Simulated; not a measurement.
**Molecular dynamics of CeCuSi2**

Input file:

```yaml
crystal:
  lattice:
    - [2.102498, 8.211891, 4.115197]
    - [2.102498, -8.211891, 4.115197]
    - [8.409992, 0.0, 0.0]
  atoms:
    - { symbol: Ce, position: [0.979302, 0.770698, 0.0625] }
    - { symbol: Ce, position: [0.520698, 0.729302, 0.1875] }
    - { symbol: Si, position: [0.338575, 0.411425, 0.0625] }
    - { symbol: Si, position: [0.161425, 0.088575, 0.1875] }
    - { symbol: Si, position: [0.626163, 0.123837, 0.0625] }
    - { symbol: Si, position: [0.873837, 0.376163, 0.1875] }
    - { symbol: Cu, position: [0.196386, 0.553614, 0.0625] }
    - { symbol: Cu, position: [0.303614, 0.946386, 0.1875] }
    - { symbol: Ce, position: [0.979302, 0.770698, 0.5625] }
    - { symbol: Ce, position: [0.520698, 0.729302, 0.6875] }
    - { symbol: Si, position: [0.338575, 0.411425, 0.5625] }
    - { symbol: Si, position: [0.161425, 0.088575, 0.6875] }
    - { symbol: Si, position: [0.626163, 0.123837, 0.5625] }
    - { symbol: Si, position: [0.873837, 0.376163, 0.6875] }
    - { symbol: Cu, position: [0.196386, 0.553614, 0.5625] }
    - { symbol: Cu, position: [0.303614, 0.946386, 0.6875] }
    - { symbol: Ce, position: [0.479302, 0.270698, 0.3125] }
    - { symbol: Ce, position: [0.020698, 0.229302, 0.4375] }
    - { symbol: Si, position: [0.838575, 0.911425, 0.3125] }
    - { symbol: Si, position: [0.661425, 0.588575, 0.4375] }
    - { symbol: Si, position: [0.126163, 0.623837, 0.3125] }
    - { symbol: Si, position: [0.373837, 0.876163, 0.4375] }
    - { symbol: Cu, position: [0.696386, 0.053614, 0.3125] }
    - { symbol: Cu, position: [0.803614, 0.446386, 0.4375] }
    - { symbol: Ce, position: [0.479302, 0.270698, 0.8125] }
    - { symbol: Ce, position: [0.020698, 0.229302, 0.9375] }
    - { symbol: Si, position: [0.838575, 0.911425, 0.8125] }
    - { symbol: Si, position: [0.661425, 0.588575, 0.9375] }
    - { symbol: Si, position: [0.126163, 0.623837, 0.8125] }
    - { symbol: Si, position: [0.373837, 0.876163, 0.9375] }
    - { symbol: Cu, position: [0.696386, 0.053614, 0.8125] }
    - { symbol: Cu, position: [0.803614, 0.446386, 0.9375] }
basis:
  ecutwfc: 420.0
kpoints:
  mp_grid: { grid: [2, 2, 2] }
hamiltonian:
  xc: pbe
  dispersion: d3bj
scf:
  occupations: { method: fermi_dirac, width: 0.3 }
  lower_state_search: "off"
  convergence: { dr2_threshold: 0.1 }
  max_iter: 54
md:
  timestep: 2.25
  n_steps: 110
  ensemble: nvt_langevin
  temperature: 3500.0
  initial_velocities: maxwell_boltzmann
  seed: 526411
  friction: 0.005
```

Launched with:

```bash
$ dft run input.yaml --threads 4 --pin off --max-ram 10240MiB --backend cpu --events-out ev --progress --plain --runs-dir out
```

It starts from an unrelaxed structure (largest force component 0.11 eV/Å).

Output, in part (warnings, step lines):

```
WARN: F and its Harris–Foulkes estimate disagree by 1.18e-2 eV at the final density (on a DFT+U run the figure also counts the on-site term, by absolute value) — the energy may not be reliable. Consider tightening scf.convergence.
WARN: F and its Harris–Foulkes estimate disagree by 2.20e-2 eV at the final density (on a DFT+U run the figure also counts the on-site term, by absolute value) — the energy may not be reliable. Consider tightening scf.convergence.
WARN: F and its Harris–Foulkes estimate disagree by 7.69e-2 eV at the final density (on a DFT+U run the figure also counts the on-site term, by absolute value) — the energy may not be reliable. Consider tightening scf.convergence.
WARN: F and its Harris–Foulkes estimate disagree by 1.48e-2 eV at the final density (on a DFT+U run the figure also counts the on-site term, by absolute value) — the energy may not be reliable. Consider tightening scf.convergence.
WARN: F and its Harris–Foulkes estimate disagree by 8.17e-2 eV at the final density (on a DFT+U run the figure also counts the on-site term, by absolute value) — the energy may not be reliable. Consider tightening scf.convergence.
WARN: F and its Harris–Foulkes estimate disagree by 1.09e-2 eV at the final density (on a DFT+U run the figure also counts the on-site term, by absolute value) — the energy may not be reliable. Consider tightening scf.convergence.
md step     0: t =     0.00 fs  T =  3390.6 K  F+E_penalty+E_count = -115818.00452393 eV  E_kin = 14.024710 eV  (6 SCF iters)
[... lines left out ...]
```

The steps, from the saved trajectory:

```json
{"time (fs)": "0", "T (K)": "3391", "potential energy less start (eV)": "0.000"}
{"time (fs)": "6.75", "T (K)": "2963", "potential energy less start (eV)": "1.076"}
{"time (fs)": "13.5", "T (K)": "2222", "potential energy less start (eV)": "3.595"}
{"time (fs)": "20.25", "T (K)": "1813", "potential energy less start (eV)": "6.283"}
{"time (fs)": "27", "T (K)": "1537", "potential energy less start (eV)": "8.119"}
{"time (fs)": "33.75", "T (K)": "1720", "potential energy less start (eV)": "8.733"}
{"time (fs)": "40.5", "T (K)": "1750", "potential energy less start (eV)": "8.624"}
{"time (fs)": "47.25", "T (K)": "1918", "potential energy less start (eV)": "8.388"}
{"time (fs)": "54", "T (K)": "2137", "potential energy less start (eV)": "8.766"}
{"time (fs)": "60.75", "T (K)": "1940", "potential energy less start (eV)": "9.967"}
{"time (fs)": "67.5", "T (K)": "2128", "potential energy less start (eV)": "9.987"}
{"time (fs)": "74.25", "T (K)": "2109", "potential energy less start (eV)": "10.411"}
{"time (fs)": "81", "T (K)": "2053", "potential energy less start (eV)": "11.295"}
{"time (fs)": "87.75", "T (K)": "1868", "potential energy less start (eV)": "12.038"}
{"time (fs)": "94.5", "T (K)": "2025", "potential energy less start (eV)": "12.563"}
{"time (fs)": "101.25", "T (K)": "1955", "potential energy less start (eV)": "13.095"}
{"time (fs)": "108", "T (K)": "1914", "potential energy less start (eV)": "13.385"}
{"time (fs)": "114.75", "T (K)": "2259", "potential energy less start (eV)": "12.884"}
{"time (fs)": "121.5", "T (K)": "2516", "potential energy less start (eV)": "12.832"}
{"time (fs)": "128.25", "T (K)": "2507", "potential energy less start (eV)": "13.331"}
{"time (fs)": "135", "T (K)": "2549", "potential energy less start (eV)": "13.417"}
{"time (fs)": "141.75", "T (K)": "2941", "potential energy less start (eV)": "12.721"}
{"time (fs)": "148.5", "T (K)": "3127", "potential energy less start (eV)": "12.244"}
{"time (fs)": "155.25", "T (K)": "3273", "potential energy less start (eV)": "12.659"}
{"time (fs)": "162", "T (K)": "3261", "potential energy less start (eV)": "13.432"}
{"time (fs)": "168.75", "T (K)": "3485", "potential energy less start (eV)": "12.663"}
{"time (fs)": "175.5", "T (K)": "3422", "potential energy less start (eV)": "11.766"}
{"time (fs)": "182.25", "T (K)": "3765", "potential energy less start (eV)": "11.820"}
{"time (fs)": "189", "T (K)": "3410", "potential energy less start (eV)": "12.191"}
{"time (fs)": "195.75", "T (K)": "3259", "potential energy less start (eV)": "12.259"}
{"time (fs)": "202.5", "T (K)": "3518", "potential energy less start (eV)": "12.055"}
{"time (fs)": "209.25", "T (K)": "3659", "potential energy less start (eV)": "12.239"}
{"time (fs)": "216", "T (K)": "3565", "potential energy less start (eV)": "12.798"}
{"time (fs)": "222.75", "T (K)": "3450", "potential energy less start (eV)": "12.970"}
{"time (fs)": "229.5", "T (K)": "3545", "potential energy less start (eV)": "12.800"}
{"time (fs)": "236.25", "T (K)": "3282", "potential energy less start (eV)": "12.997"}
{"time (fs)": "243", "T (K)": "3421", "potential energy less start (eV)": "13.338"}
```

The run went to its last step. A run of 0.25 ps of so small a system gives no equilibrium averages. The SCF threshold is loose, so the forces are noisy. Limits of this set-up: coarse k mesh, magnetic elements without spin.

Mean squared displacements from the first frame to the last, about the centre of mass: Ce 0.17 Å², Si 0.22 Å², Cu 0.31 Å².

Last frame:

```xyz
32
Lattice="2.1025 8.2119 4.1152 2.1025 -8.2119 4.1152 8.4100 0.0000 0.0000" Properties=species:S:1:pos:R:3
Ce 4.488 2.066 7.392
Ce 4.325 -2.228 5.079
Si 1.860 -0.580 3.252
Si 2.209 0.622 1.510
Si 1.898 4.069 3.346
Si 4.147 3.962 4.901
Cu 2.274 -3.177 3.104
Cu 4.371 -5.050 5.545
Ce 8.630 2.184 7.618
Ce 8.610 -1.773 5.290
Si 6.338 -0.793 2.622
Si 6.768 0.601 1.087
Si 5.878 3.982 3.467
Si 8.415 4.174 4.955
Cu 6.552 -2.817 2.774
Cu 7.730 -5.755 5.795
Ce 4.225 1.068 3.339
Ce 4.287 -1.663 1.295
Si 5.755 -0.489 7.094
Si 6.331 0.336 5.014
Si 4.630 -3.990 3.157
Si 6.466 -3.935 5.476
Cu 4.412 5.637 3.489
Cu 6.622 2.439 5.017
Ce 8.463 1.704 2.943
Ce 8.679 -1.892 1.008
Si 11.323 -0.308 7.228
Si 10.200 0.568 5.447
Si 8.908 -4.276 3.333
Si 10.504 -4.115 5.460
Cu 7.936 5.203 2.992
Cu 10.645 2.797 5.064
```

Run time: 15 min on 4 threads of Intel(R) Xeon(R) Platinum 8488C (Sapphire Rapids) (shared host), peak memory 3.7 GiB.
